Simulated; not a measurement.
# Y2TaN3: from a guess to a relaxed structure, part 3 of 3

The task: take a trial cell of Y2TaN3 to zero force and stress.

DFT PBE, scalar-relativistic, plane waves, PAW.

## (6) Full relaxation

The end of the coarse run is made exact in the group found at a tolerance of 0.06 Å and reduced to its primitive cell.

Input file input.yaml:

```yaml
crystal:
  lattice:
    - [3.5408080339, 0.0, 0.0]
    - [-1.770404017, 3.0664297073, 0.0]
    - [0.0, 0.0, 8.5470567188]
  atoms:
    - { symbol: "Y", position: [0.3333333333, 0.6666666667, 0.3302992756] }
    - { symbol: "Y", position: [0.3333333333, 0.6666666667, 0.6697007244] }
    - { symbol: Ta, position: [0.6666666667, 0.3333333333, 0.0] }
    - { symbol: "N", position: [0.6666666667, 0.3333333333, 0.5] }
    - { symbol: "N", position: [0.0, 0.0, 0.0] }
    - { symbol: "N", position: [0.0, 0.0, 0.5] }
basis:
  ecutwfc: 420
kpoints:
  mp_grid: { grid: [12, 12, 6] }
hamiltonian:
  xc: pbe
scf:
  occupations: { method: gaussian, width: 0.1 }
output:
  forces: true
  stress: true
  eigenvalues: true
relax:
  adjacent_minimum: "off"
  f_tol: 0.01
  max_steps: 80
  cell: { stress_tol: 0.05 }
```

Run with:

```
dft run input.yaml --threads 1 --pin off --max-ram 2560MiB --backend cpu --events-out ev --progress --plain --runs-dir out
```

Standard output:

```text
Warning: RAYON_NUM_THREADS=1 ignored (pool sized by the plan → 1); use --threads N
Engine: dft, x86_64-unknown-linux-gnu
Pseudopotentials: kind: paw
Pseudopotential: Y, paw, valence charge 11, recommended cutoff 420 eV (normal), Y.paw
Pseudopotential: Ta, paw, valence charge 13, recommended cutoff 420 eV (normal), Ta.paw
Pseudopotential: N, paw, valence charge 5, recommended cutoff 420 eV (normal), N.paw
Functional definition: PBE
  parameter kappa = 0.804
  parameter beta = 0.06672455060314922
  exchange = pbe_x(kappa = kappa, mu = beta*pi^2/3)
  correlation = pbe_c(beta = beta)
Crystal: 6 atoms, lattice volume = 92.801 Å³
Basis set: ecut = 420 eV, 1823 PW (Γ), exchange–correlation on 48×48×120 points (8 copies of the dense FFT grid, shifted against one another)
Bands: 31, of which v1, the nominal top of the filled ones, is band 25 counted from 1 (24 counted from 0)
Symmetry: 12 space group operations
Space group: P-6m2 (ITA 187), of the structure as read, at distance tolerance 4.5e-5 Å
k-points: 76 of 864 (time reversal used)
Non-local potential: Y, projectors of the file, l = 0: 3, l = 1: 2, l = 2: 2, l = 3: 1
Non-local potential: Ta, projectors of the file, l = 0: 3, l = 1: 2, l = 2: 2, l = 3: 1
Non-local potential: N, projectors of the file, l = 0: 2, l = 1: 2, l = 2: 1
PAW form: soft (Blöchl's): semilocal exchange-correlation on the pseudo side does not see the compensation charge
PAW one-centre angular grid: Y, 590 points (default); XC on 64 Gauss nodes
PAW one-centre angular grid: Ta, 590 points (default); XC on 64 Gauss nodes
PAW one-centre angular grid: N, 110 points (default); XC on 64 Gauss nodes
Initial density: superposition of atomic densities (neutral atoms: chi_scale 0, normalization atom), corrected by the library's trained network
Initial wavefunctions: pseudopotential atomic-orbital guess
Functional: x = pbe(κ = 0.804, μ = 0.2195149727645171), c = pbe(β = 0.06672455060314922)
SCF iter   1: F=—  HF=-18782.368386 eV  |F-HF|=—  |Δ(HF+E_count)|=         —  Δρ=1.17e-2  dr2=5.26e-1  ethr=1.77e-3  ⟨swp⟩=5.0  Hψ=9890  notcnv=0
preconditioner: auto → Kerker (q_TF=auto, 2.461 Å⁻¹)  [metal: Δε(μ)=0.005 eV  Ē_g=12.865 eV  σ=0.100 eV  W_gap=0.03  n_scr=24 (ndim 8)  ℏωp=23.8 eV  f_vac=0.000  D(μ)=4.34/eV (n_scr^D=36)]
SCF iter   2: F=—  HF=-18782.330912 eV  |F-HF|=—  |Δ(HF+E_count)|=   3.75e-2  Δρ=6.77e-3  dr2=2.15e-1  ethr=1.05e-3  ⟨swp⟩=1.0  Hψ=2965  notcnv=0  defer=1
SCF iter   3: F=—  HF=-18782.303042 eV  |F-HF|=—  |Δ(HF+E_count)|=   2.79e-2  Δρ=1.59e-3  dr2=4.81e-3  ethr=4.31e-4  ⟨swp⟩=1.8  Hψ=2403  notcnv=0  defer=1
SCF iter   4: F=—  HF=-18782.302139 eV  |F-HF|=—  |Δ(HF+E_count)|=   9.03e-4  Δρ=6.16e-4  dr2=4.73e-4  ethr=9.62e-6  ⟨swp⟩=2.1  Hψ=3064  notcnv=0  defer=6
SCF iter   5: F=—  HF=-18782.302113 eV  |F-HF|=—  |Δ(HF+E_count)|=   2.58e-5  Δρ=1.82e-4  dr2=4.38e-5  ethr=9.46e-7  ⟨swp⟩=2.1  Hψ=3153  notcnv=0  defer=6
SCF iter   6: F=—  HF=-18782.302090 eV  |F-HF|=—  |Δ(HF+E_count)|=   2.37e-5  Δρ=5.27e-5  dr2=3.37e-6  ethr=8.75e-8  ⟨swp⟩=2.6  Hψ=3302  notcnv=0  defer=71
SCF iter   7: F=—  HF=-18782.302090 eV  |F-HF|=—  |Δ(HF+E_count)|=   5.65e-7  Δρ=1.17e-5  dr2=2.01e-7  ethr=6.74e-9  ⟨swp⟩=2.3  Hψ=3085  notcnv=0  defer=71
SCF iter   8: F=-18782.302090 eV  HF=-18782.302090 eV  |F-HF|=4.63e-9  |Δ(HF+E_count)|=   2.53e-8  Δρ=3.52e-6  dr2=1.81e-8  ethr=2.00e-10  ⟨swp⟩=9.6  Hψ=8787  notcnv=0
SCF 1 converged in 8 iterations: F = -18782.302090 eV  dr2 = 1.81e-8
relax step   1: F+E_penalty+E_count = -18782.30209022 eV  Δ(F+E_penalty+E_count) = +0.000e0 eV  max|allowed force component| = 2.485e-1 eV/Å  Δτ_max = 0.0000 Å  P = -0.407 GPa  Ω = 92.801 Å³  (8 SCF iters, dr2 threshold 1.00e-7 eV, accepted)
Crystal: 6 atoms, lattice volume = 93.719 Å³
Basis set: ecut = 420 eV, 1835 PW (Γ), exchange–correlation on 48×48×120 points (8 copies of the dense FFT grid, shifted against one another)
Initial density: handed on by an earlier stage of this run
Initial wavefunctions: those handed on with the density
SCF iter   1: F=—  HF=-18782.393718 eV  |F-HF|=—  |Δ(HF+E_count)|=         —  Δρ=1.89e-2  dr2=2.00e0  ethr=3.10e-3  ⟨swp⟩=8.9  Hψ=8647  notcnv=0
preconditioner: auto → Kerker (q_TF=auto, 2.457 Å⁻¹)  [metal: Δε(μ)=0.006 eV  Ē_g=12.883 eV  σ=0.100 eV  W_gap=0.03  n_scr=24 (ndim 8)  ℏωp=23.6 eV  f_vac=0.000  D(μ)=5.03/eV (n_scr^D=50)]
SCF iter   2: F=—  HF=-18782.316425 eV  |F-HF|=—  |Δ(HF+E_count)|=   7.73e-2  Δρ=7.56e-3  dr2=5.10e-1  ethr=3.10e-3  ⟨swp⟩=1.0  Hψ=2964  notcnv=0  defer=1
SCF iter   3: F=—  HF=-18782.287519 eV  |F-HF|=—  |Δ(HF+E_count)|=   2.89e-2  Δρ=1.70e-3  dr2=3.02e-2  ethr=1.02e-3  ⟨swp⟩=1.1  Hψ=2286  notcnv=0  defer=1
SCF iter   4: F=—  HF=-18782.285279 eV  |F-HF|=—  |Δ(HF+E_count)|=   2.24e-3  Δρ=6.19e-4  dr2=4.18e-4  ethr=6.04e-5  ⟨swp⟩=1.1  Hψ=2609  notcnv=0  defer=23
SCF iter   5: F=—  HF=-18782.285216 eV  |F-HF|=—  |Δ(HF+E_count)|=   6.29e-5  Δρ=1.52e-4  dr2=3.35e-5  ethr=8.36e-7  ⟨swp⟩=2.1  Hψ=3219  notcnv=0  defer=56
SCF iter   6: F=—  HF=-18782.285213 eV  |F-HF|=—  |Δ(HF+E_count)|=   2.70e-6  Δρ=5.26e-5  dr2=3.95e-6  ethr=6.70e-8  ⟨swp⟩=2.0  Hψ=2929  notcnv=0  defer=56
SCF iter   7: F=-18782.285213 eV  HF=-18782.285213 eV  |F-HF|=1.07e-8  |Δ(HF+E_count)|=   1.39e-7  Δρ=1.19e-5  dr2=1.57e-7  ethr=1.20e-9  ⟨swp⟩=9.7  Hψ=10189  notcnv=0
SCF 2 converged in 7 iterations: F = -18782.285213 eV  dr2 = 1.57e-7
relax step   2: F+E_penalty+E_count = -18782.28521325 eV  Δ(F+E_penalty+E_count) = +1.688e-2 eV  max|allowed force component| = 5.482e-1 eV/Å  Δτ_max = 0.0500 Å  P = +0.073 GPa  Ω = 93.719 Å³  energy of the carried Pulay correction = -1.610e-3 eV  (7 SCF iters, dr2 threshold 6.00e-7 eV, rejected (line search))
Crystal: 6 atoms, lattice volume = 92.651 Å³
Basis set: ecut = 420 eV, 1811 PW (Γ), exchange–correlation on 48×48×120 points (8 copies of the dense FFT grid, shifted against one another)
iter 1 solved again at ethr=2.09e-3 eV; its pass at ethr=3.10e-3 eV (dr2=1.04e0 eV) is discarded
SCF iter   1: F=—  HF=-18782.364481 eV  |F-HF|=—  |Δ(HF+E_count)|=         —  Δρ=1.40e-2  dr2=1.04e0  ethr=2.09e-3  ⟨swp⟩=1.0  Hψ=12149  notcnv=0
preconditioner: auto → Kerker (q_TF=auto, 2.462 Å⁻¹)  [metal: Δε(μ)=0.012 eV  Ē_g=12.763 eV  σ=0.100 eV  W_gap=0.07  n_scr=24 (ndim 8)  ℏωp=23.8 eV  f_vac=0.000  D(μ)=4.77/eV (n_scr^D=50)]
SCF iter   2: F=—  HF=-18782.319624 eV  |F-HF|=—  |Δ(HF+E_count)|=   4.49e-2  Δρ=5.03e-3  dr2=2.35e-1  ethr=2.09e-3  ⟨swp⟩=1.0  Hψ=2357  notcnv=0
SCF iter   3: F=—  HF=-18782.306575 eV  |F-HF|=—  |Δ(HF+E_count)|=   1.30e-2  Δρ=1.18e-3  dr2=7.33e-3  ethr=4.70e-4  ⟨swp⟩=1.0  Hψ=2358  notcnv=0
SCF iter   4: F=—  HF=-18782.305861 eV  |F-HF|=—  |Δ(HF+E_count)|=   7.14e-4  Δρ=3.24e-4  dr2=1.74e-4  ethr=1.47e-5  ⟨swp⟩=1.0  Hψ=2964  notcnv=0  defer=3
SCF iter   5: F=—  HF=-18782.305842 eV  |F-HF|=—  |Δ(HF+E_count)|=   1.85e-5  Δρ=1.13e-4  dr2=1.47e-5  ethr=3.49e-7  ⟨swp⟩=2.0  Hψ=3015  notcnv=0  defer=3
SCF iter   6: F=—  HF=-18782.305814 eV  |F-HF|=—  |Δ(HF+E_count)|=   2.80e-5  Δρ=2.90e-5  dr2=1.24e-6  ethr=2.94e-8  ⟨swp⟩=2.0  Hψ=2852  notcnv=0  defer=3
SCF iter   7: F=—  HF=-18782.305816 eV  |F-HF|=—  |Δ(HF+E_count)|=   1.90e-6  Δρ=7.85e-6  dr2=9.07e-8  ethr=2.48e-9  ⟨swp⟩=2.2  Hψ=2993  notcnv=0  defer=3
SCF iter   8: F=—  HF=-18782.305816 eV  |F-HF|=—  |Δ(HF+E_count)|=   1.49e-8  Δρ=1.89e-6  dr2=4.46e-9  ethr=1.81e-10  ⟨swp⟩=2.1  Hψ=2883  notcnv=0  defer=3
SCF iter   9: F=—  HF=-18782.305816 eV  |F-HF|=—  |Δ(HF+E_count)|=  8.91e-10  Δρ=5.68e-7  dr2=3.82e-10  ethr=8.92e-12  ⟨swp⟩=2.1  Hψ=2924  notcnv=0  defer=3
SCF iter  10: F=-18782.305816 eV  HF=-18782.305816 eV  |F-HF|=7.28e-12  |Δ(HF+E_count)|=    0.00e0  Δρ=1.57e-7  dr2=3.38e-11  ethr=1.00e-12  ⟨swp⟩=8.3  Hψ=9489  notcnv=0
SCF 3 converged in 10 iterations: F = -18782.305816 eV  dr2 = 3.38e-11
relax step   3: F+E_penalty+E_count = -18782.30581600 eV  Δ(F+E_penalty+E_count) = -3.726e-3 eV  max|allowed force component| = 2.736e-3 eV/Å  Δτ_max = 0.0112 Å  P = +0.058 GPa  Ω = 92.651 Å³  energy of the carried Pulay correction = +2.644e-4 eV  (10 SCF iters, accepted)
Crystal: 6 atoms, lattice volume = 92.904 Å³
iter 1 solved again at ethr=6.79e-6 eV; its pass at ethr=3.10e-3 eV (dr2=3.39e-3 eV) is discarded
SCF iter   1: F=—  HF=-18782.305599 eV  |F-HF|=—  |Δ(HF+E_count)|=         —  Δρ=8.04e-4  dr2=3.44e-3  ethr=6.79e-6  ⟨swp⟩=2.2  Hψ=10966  notcnv=0
preconditioner: auto → Kerker (q_TF=auto, 2.461 Å⁻¹)  [metal: Δε(μ)=0.009 eV  Ē_g=12.808 eV  σ=0.100 eV  W_gap=0.05  n_scr=24 (ndim 8)  ℏωp=23.7 eV  f_vac=0.000  D(μ)=4.52/eV (n_scr^D=38)]
SCF iter   2: F=—  HF=-18782.305462 eV  |F-HF|=—  |Δ(HF+E_count)|=   1.36e-4  Δρ=3.30e-4  dr2=8.41e-4  ethr=6.79e-6  ⟨swp⟩=1.0  Hψ=2356  notcnv=0
SCF iter   3: F=—  HF=-18782.305415 eV  |F-HF|=—  |Δ(HF+E_count)|=   4.72e-5  Δρ=6.85e-5  dr2=2.62e-5  ethr=1.68e-6  ⟨swp⟩=1.0  Hψ=2356  notcnv=0
SCF iter   4: F=—  HF=-18782.305385 eV  |F-HF|=—  |Δ(HF+E_count)|=   3.01e-5  Δρ=2.64e-5  dr2=7.16e-7  ethr=5.24e-8  ⟨swp⟩=1.5  Hψ=2394  notcnv=0
iter 5 did not close the SCF: its close was put off for the readings that it lacked (scf_convergence_deferred on its scf_iter line)
SCF iter   5: F=-18782.305385 eV  HF=-18782.305385 eV  |F-HF|=2.11e-8  |Δ(HF+E_count)|=   1.21e-7  Δρ=7.92e-6  dr2=5.75e-8  ethr=1.43e-9  ⟨swp⟩=2.0  Hψ=3262  notcnv=0
SCF iter   6: F=-18782.305385 eV  HF=-18782.305385 eV  |F-HF|=1.30e-9  |Δ(HF+E_count)|=   7.10e-9  Δρ=2.20e-6  dr2=5.10e-9  ethr=1.15e-10  ⟨swp⟩=2.3  Hψ=8042  notcnv=0
SCF 4 converged in 6 iterations: F = -18782.305385 eV  dr2 = 5.10e-9
relax step   4: F+E_penalty+E_count = -18782.30538498 eV  Δ(F+E_penalty+E_count) = +4.310e-4 eV  max|allowed force component| = 8.491e-3 eV/Å  Δτ_max = 0.0034 Å  P = -0.112 GPa  Ω = 92.904 Å³  energy of the carried Pulay correction = -1.812e-4 eV  (6 SCF iters, dr2 threshold 9.45e-8 eV, accepted)
Crystal: 6 atoms, lattice volume = 92.772 Å³
iter 1 solved again at ethr=2.45e-6 eV; its pass at ethr=3.10e-3 eV (dr2=1.23e-3 eV) is discarded
SCF iter   1: F=—  HF=-18782.305784 eV  |F-HF|=—  |Δ(HF+E_count)|=         —  Δρ=4.73e-4  dr2=1.24e-3  ethr=2.45e-6  ⟨swp⟩=1.0  Hψ=9852  notcnv=0
preconditioner: auto → Kerker (q_TF=auto, 2.461 Å⁻¹)  [metal: Δε(μ)=0.004 eV  Ē_g=12.808 eV  σ=0.100 eV  W_gap=0.03  n_scr=24 (ndim 8)  ℏωp=23.8 eV  f_vac=0.000  D(μ)=4.56/eV (n_scr^D=38)]
SCF iter   2: F=—  HF=-18782.305738 eV  |F-HF|=—  |Δ(HF+E_count)|=   4.55e-5  Δρ=1.93e-4  dr2=3.04e-4  ethr=2.45e-6  ⟨swp⟩=1.0  Hψ=2356  notcnv=0
SCF iter   3: F=—  HF=-18782.305722 eV  |F-HF|=—  |Δ(HF+E_count)|=   1.66e-5  Δρ=4.01e-5  dr2=7.75e-6  ethr=6.09e-7  ⟨swp⟩=1.0  Hψ=2356  notcnv=0
SCF iter   4: F=—  HF=-18782.305695 eV  |F-HF|=—  |Δ(HF+E_count)|=   2.66e-5  Δρ=1.13e-5  dr2=1.69e-7  ethr=1.55e-8  ⟨swp⟩=1.5  Hψ=2402  notcnv=0
iter 5 did not close the SCF: its close was put off for the readings that it lacked (scf_convergence_deferred on its scf_iter line)
SCF iter   5: F=-18782.305695 eV  HF=-18782.305695 eV  |F-HF|=4.51e-9  |Δ(HF+E_count)|=   1.17e-8  Δρ=3.72e-6  dr2=1.34e-8  ethr=3.38e-10  ⟨swp⟩=2.0  Hψ=3175  notcnv=0
SCF iter   6: F=-18782.305695 eV  HF=-18782.305695 eV  |F-HF|=1.09e-10  |Δ(HF+E_count)|=   1.66e-9  Δρ=8.93e-7  dr2=8.92e-10  ethr=2.67e-11  ⟨swp⟩=2.0  Hψ=7563  notcnv=0
SCF 5 converged in 6 iterations: F = -18782.305695 eV  dr2 = 8.92e-10
relax step   5: F+E_penalty+E_count = -18782.30569523 eV  Δ(F+E_penalty+E_count) = -3.102e-4 eV  max|allowed force component| = 5.448e-7 eV/Å  Δτ_max = 0.0018 Å  P = -0.009 GPa  Ω = 92.772 Å³  energy of the carried Pulay correction = +5.062e-5 eV  (6 SCF iters, dr2 threshold 6.01e-8 eV, accepted)
Initial wavefunctions: pseudopotential atomic-orbital guess (no wavefunctions were taken with the density)
iter 1 solved again at ethr=3.33e-8 eV; its pass at ethr=3.10e-3 eV (dr2=1.66e-5 eV) is discarded
SCF iter   1: F=—  HF=-18782.305665 eV  |F-HF|=—  |Δ(HF+E_count)|=         —  Δρ=3.08e-5  dr2=2.56e-8  ethr=3.33e-8  ⟨swp⟩=3.1  Hψ=16830  notcnv=0
preconditioner: auto → Kerker (q_TF=auto, 2.461 Å⁻¹)  [metal: Δε(μ)=0.015 eV  Ē_g=12.815 eV  σ=0.100 eV  W_gap=0.08  n_scr=24 (ndim 8)  ℏωp=23.8 eV  f_vac=0.000  D(μ)=4.55/eV (n_scr^D=38)]
SCF iter   2: F=—  HF=-18782.305641 eV  |F-HF|=—  |Δ(HF+E_count)|=   2.38e-5  Δρ=1.56e-5  dr2=7.16e-9  ethr=5.11e-11  ⟨swp⟩=2.6  Hψ=4357  notcnv=0
SCF iter   3: F=—  HF=-18782.305643 eV  |F-HF|=—  |Δ(HF+E_count)|=   1.14e-6  Δρ=4.21e-6  dr2=5.44e-10  ethr=1.43e-11  ⟨swp⟩=1.3  Hψ=2399  notcnv=0
iter 4 did not close the SCF: its close was put off for the readings that it lacked (scf_convergence_deferred on its scf_iter line)
SCF iter   4: F=-18782.305643 eV  HF=-18782.305643 eV  |F-HF|=3.64e-12  |Δ(HF+E_count)|=   8.83e-8  Δρ=1.83e-7  dr2=3.17e-11  ethr=1.09e-12  ⟨swp⟩=2.0  Hψ=2800  notcnv=0
iter 5 did not close the SCF: its close was put off for the readings that it lacked (scf_convergence_deferred on its scf_iter line)
SCF iter   5: F=-18782.305643 eV  HF=-18782.305643 eV  |F-HF|=3.64e-12  |Δ(HF+E_count)|=  7.28e-12  Δρ=7.75e-8  dr2=6.24e-12  ethr=1.00e-12  ⟨swp⟩=1.0  Hψ=2356  notcnv=0
iter 6 did not close the SCF: its close was put off for the readings that it lacked (scf_convergence_deferred on its scf_iter line)
SCF iter   6: F=-18782.305643 eV  HF=-18782.305643 eV  |F-HF|=3.64e-12  |Δ(HF+E_count)|=  3.64e-12  Δρ=1.66e-8  dr2=5.22e-13  ethr=1.00e-12  ⟨swp⟩=1.0  Hψ=2356  notcnv=0
iter 7 did not close the SCF: its close was put off for the readings that it lacked (scf_convergence_deferred on its scf_iter line)
SCF iter   7: F=-18782.305643 eV  HF=-18782.305643 eV  |F-HF|=7.28e-12  |Δ(HF+E_count)|=  3.64e-12  Δρ=9.50e-9  dr2=1.33e-13  ethr=1.00e-12  ⟨swp⟩=1.0  Hψ=2356  notcnv=0
SCF iter   8: F=-18782.305643 eV  HF=-18782.305643 eV  |F-HF|=3.64e-12  |Δ(HF+E_count)|=  3.64e-12  Δρ=4.15e-9  dr2=1.84e-14  ethr=1.00e-12  ⟨swp⟩=1.2  Hψ=5094  notcnv=0
SCF 6 converged in 8 iterations: F = -18782.305643 eV  dr2 = 1.84e-14
relax step   6: F+E_penalty+E_count = -18782.30564267 eV  Δ(F+E_penalty+E_count) = +5.256e-5 eV  max|allowed force component| = 5.138e-6 eV/Å  Δτ_max = 0.0000 Å  P = -0.010 GPa  Ω = 92.772 Å³  stress off target by 1.54e-2 GPa  SCF on the basis re-selected at this cell (its energy is not comparable with the rows above)  (8 SCF iters)
basis re-selected at this cell: Δ(F+E_penalty+E_count) = +5.256e-5 eV, ΔP = -0.001 GPa vs the last step (what re-selecting the basis moved, of the pressure what is left beyond the Pulay correction that the steps carried, after the strain that the cell walked since its last selection, with what the two solves' SCF thresholds leave and, on support functions, any second-order correction that the steps lacked; it is no measure of the basis error at this ecutwfc). This SCF's stress stands 1.54e-2 GPa from its target on what of the cell is left free (relax.cell.stress_tol is 5.00e-2 GPa) and its largest allowed force component is 5.14e-6 eV/Å (relax.f_tol is 1.00e-2 eV/Å): within both
SCF converged after 8 iterations
Free energy (F): -18782.305643 eV
Harris-Foulkes:  -18782.305643 eV  (|F-HF|=3.64e-12)
Internal energy: -18782.282914 eV  (E = F + TS)
E sigma→0 (E₀):  -18782.294278 eV
Entropy (-TS):   -0.022729 eV (-3.788 meV/atom)
Fermi energy:    12.944680 eV
--- Per-component energies (eV) ---
  E_band       = -292.384789
  E_kinetic    = 1362.621305
  E_local      = -2454.046052  (includes V_loc(G=0)·N_el)
  E_nonlocal   = 253.787705
  E_hartree    = 825.651286
  E_xc         = -745.868703
  E_vxc        = -832.122491  (∫ρ·V_xc dr)
  E_paw        = -14426.762964  (= ΣΔE_a)
  E_vpaw       = -273.928236  (= ΣTr[D̂ρ^β])
  E_aug_tail   = 0.000409  (compensation charges beyond the density's cutoff)
  E_ewald      = -3597.665897
  E_smearing   = -0.022729  (= −TS)
  E_closure    = 0.000000  (closes the sum)
  Σ components = -18782.305643   (vs F -18782.305643, Δ=0.00e0)
--- Forces (eV/Å), atoms counted from 1 ---
  atom   1  Y      0.00000000     0.00000000     0.00000514
  atom   2  Y      0.00000000     0.00000000    -0.00000514
  atom   3  Ta    -0.00000000    -0.00000000     0.00000000
  atom   4  N      0.00000000     0.00000000    -0.00000000
  atom   5  N      0.00000000     0.00000000    -0.00000000
  atom   6  N      0.00000000    -0.00000000     0.00000000
  max |Σ_I F_I| component: 5.27e-16 eV/Å
--- Stress (GPa, compression-positive) ---
       -0.015407       0.000000       0.000000
        0.000000      -0.015407      -0.000000
        0.000000      -0.000000       0.001611
  P = ⅓ Tr σ = -0.0097 GPa (-0.097 kbar)
--- Band table (eV; the first three rows and the last of 76) ---
  k-point 0: bands = ["-55.4148", "-29.4390", "-29.2975", "-21.9541", "-21.9541", "-21.8733", "-10.3197", "-9.2530", "-9.2530", "-9.1106", "-9.1106", "-9.0371", "-3.3465", "-2.7854", "2.8901", "6.8060", "7.0268", "7.0268", "7.6892", "7.6892", "8.8307", "10.0200", "11.7238", "11.7238", "12.5541", "12.6047", "13.9146", "13.9146", "14.8645", "15.3901", "15.5354"]
  k-point 1: bands = ["-55.4148", "-29.4391", "-29.2975", "-21.9541", "-21.9541", "-21.8733", "-10.3180", "-9.2530", "-9.2530", "-9.1106", "-9.1106", "-9.0398", "-3.3384", "-2.7927", "2.8902", "6.8239", "7.0275", "7.0275", "7.6886", "7.6886", "8.6971", "10.2204", "11.7177", "11.7177", "12.5392", "12.5970", "13.9615", "13.9615", "14.6797", "15.3487", "15.4391"]
  k-point 2: bands = ["-55.4148", "-29.4391", "-29.2974", "-21.9541", "-21.9541", "-21.8733", "-10.3145", "-9.2530", "-9.2530", "-9.1106", "-9.1106", "-9.0451", "-3.3215", "-2.8078", "2.8902", "6.8626", "7.0288", "7.0288", "7.6873", "7.6873", "8.4890", "10.5923", "11.7056", "11.7056", "12.4699", "12.5730", "14.0712", "14.0712", "14.5011", "15.0357", "15.2418"]
  k-point 75: bands = ["-55.4071", "-29.3693", "-29.2361", "-22.1455", "-22.0801", "-21.8492", "-9.9532", "-9.7900", "-9.7878", "-9.4861", "-9.4845", "-8.9434", "-1.6359", "-1.2618", "-1.2287", "6.7237", "7.5271", "7.9687", "9.0335", "9.5219", "9.5340", "11.0737", "11.3581", "11.6469", "11.7714", "11.8702", "14.1077", "14.3098", "15.6044", "15.6435", "16.4129"]
--- Relaxed structure (5 steps of the walk, 4 accepted, 1 SCFs on fresh bases) ---
  F+E_penalty+E_count = -18782.30564267 eV   max|allowed force component| = 5.138e-6 eV/Å   (the final SCF, on the basis selected at the relaxed cell)
  cell:  # Å, volume = 92.7721 Å³
    - [3.542390989609598, 2.8880452163514566e-11, 2.008310892160242e-34]
    - [-1.7711954948298103, 3.067800587124569, 7.350928051992791e-35]
    - [4.847805060241874e-34, 4.847805060241874e-34, 8.536777482531406]
  atoms:
    - { symbol: Y, position: [0.33333333333333337, 0.6666666666666666, 0.3318087102571486] }
    - { symbol: Y, position: [0.33333333333333337, 0.6666666666666666, 0.6681912897428514] }
    - { symbol: Ta, position: [0.6666666666666667, 0.3333333333333333, 8.456729282418408e-21] }
    - { symbol: N, position: [0.6666666666666667, 0.3333333333333333, 0.5] }
    - { symbol: N, position: [-9.198795424508243e-34, -2.4424911953690344e-34, 8.456729282418408e-21] }
    - { symbol: N, position: [2.8536884156363435e-34, 4.25691322633867e-34, 0.5] }
```

It took 3.8 min on 1 thread of Intel Xeon at 2.50GHz (Skylake/Cascade Lake), shared host; peak memory 0.49 GiB.

Step by step:

```
step  E - E(step 1) (eV/cell)  largest force component (eV/Å)  pressure (GPa)  volume (Å³)
   1                   0.0000                          0.2485           -0.41        92.80
   2                   0.0169                          0.5482            0.07        93.72
   3                  -0.0037                          0.0027            0.06        92.65
   4                  -0.0033                          0.0085           -0.11        92.90
   5                  -0.0036                          0.0000           -0.01        92.77
   6                  -0.0036                          0.0000           -0.01        92.77
```

Step 1 is the start. Step 6 repeats the geometry before it on a plane-wave basis chosen anew for that cell, so its energy need not be comparable with the rows above. Step 2 was tried and not accepted.

|  | before | after | change |
| --- | --- | --- | --- |
| a (Å) | 3.541 | 3.542 | 0.0 % |
| b (Å) | 3.541 | 3.542 | 0.0 % |
| c (Å) | 8.547 | 8.537 | -0.1 % |
| volume (Å³/atom) | 15.47 | 15.46 | 0.0 % |
| shortest distance (Å) | 2.044 | 2.045 | 0.0 % |
| space group (0.01 Å) | P-6m2 | P-6m2 | same |

The run keeps the 12 symmetry operations of the start, so it could not have lowered the symmetry.

## (7) Outcome

The summary covers parts 1 to 3. Changes of volume or cell count from the first structure of part 1.

```
                                                              quantity                                                                       value
                                symmetry at the end (tolerance 0.05 Å)                                                 space group P-6m2 (No. 187)
                                                     conventional cell  a = 3.542 Å, b = 3.542 Å, c = 8.537 Å, α = 90.00°, β = 90.00°, γ = 120.00°
                                                                volume                                                               15.46 Å³/atom
energy over the elements (uncorrected; H, N, O, F and Cl as molecules)                                                               -0.11 eV/atom
                                                       gap on the mesh                                                                none (metal)
```

What this shows: The space group P-6m2 (No. 187) is kept, and the volume per atom shrinks by 24.0 % from the first guess. It lies below the elements, which doesn't yet make it stable: competing phases were not computed in this session. No finished test with a distortion of lower symmetry is shown, so the end may be a saddle point. The runs treat Ta without spin-orbit coupling. Other magnetic orders were not searched.
